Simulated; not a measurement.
Fe4Si:

```
Fe Si
1.0
     0.00000    2.02761    9.46634
     1.52190    0.00000    9.46634
     1.52190    2.02761    0.00000
Fe Si
4 1
Direct
  0.59407 0.59407 0.40593
  0.19797 0.19797 0.80203
  0.80203 0.80203 0.19797
  0.40593 0.40593 0.59407
  0.00000 0.00000 0.00000
```

The cell comes from a database or a generator and needn't be the stable form of this composition.

Base run:

* Program: an electronic-structure code
* Functional: PBEsol
* Potentials or basis: built-in PAW
* Cutoff: 420 eV (not typed: the program's choice for these potentials)
* k mesh: 9 × 9 × 9
* Occupations: fermi-dirac, width 0.05 eV
* Spin: collinear spin, ferromagnetic start
* Starting moments: [3.75, 3.75, 3.75, 3.75, 0.0] μB
* Fixed moment: 15 μB

Its results: pressure 33.3 GPa; site moments Fe +3.25, +3.43; Si +0.36 μB; largest force 1.671 eV/Å.

The run is repeated on the same cell with these changes: fixed moment from 15 μB to 6 μB; moments at the start from [3.75, 3.75, 3.75, 3.75, 0.0] to [1.5, 1.5, 1.5, 1.5, 0.0]. What comes out?

Pressure -17.6 GPa; site moments Fe +1.09, +2.04; Si -0.06 μB; largest force 0.099 eV/Å.

Caveats: the total moment is fixed, so each spin has its own Fermi level; the PAW data sets come from PBE, with cores solved anew for the run's functional, which leaves a small shift of forces and pressure; the thresholds are loose for stress; the pressure on the cell as given is tens of GPa (some runs); forces of over 1 eV/Å show positions far from the minimum, so gaps and moduli don't describe the material at rest (some runs).

Timing: of two timed runs behind this (PBEsol single point; inputs of 5 atoms), the shorter took 15 s of wall time and the longer 16 s, on 2 threads of Intel Xeon 6975P-C (Granite Rapids). Launch command: `dft run input.yaml --threads 2 --pin off --max-ram 5632MiB --backend cpu --events-out ev --progress --plain --runs-dir out`. The hosts were shared with other jobs. The program was a development build.
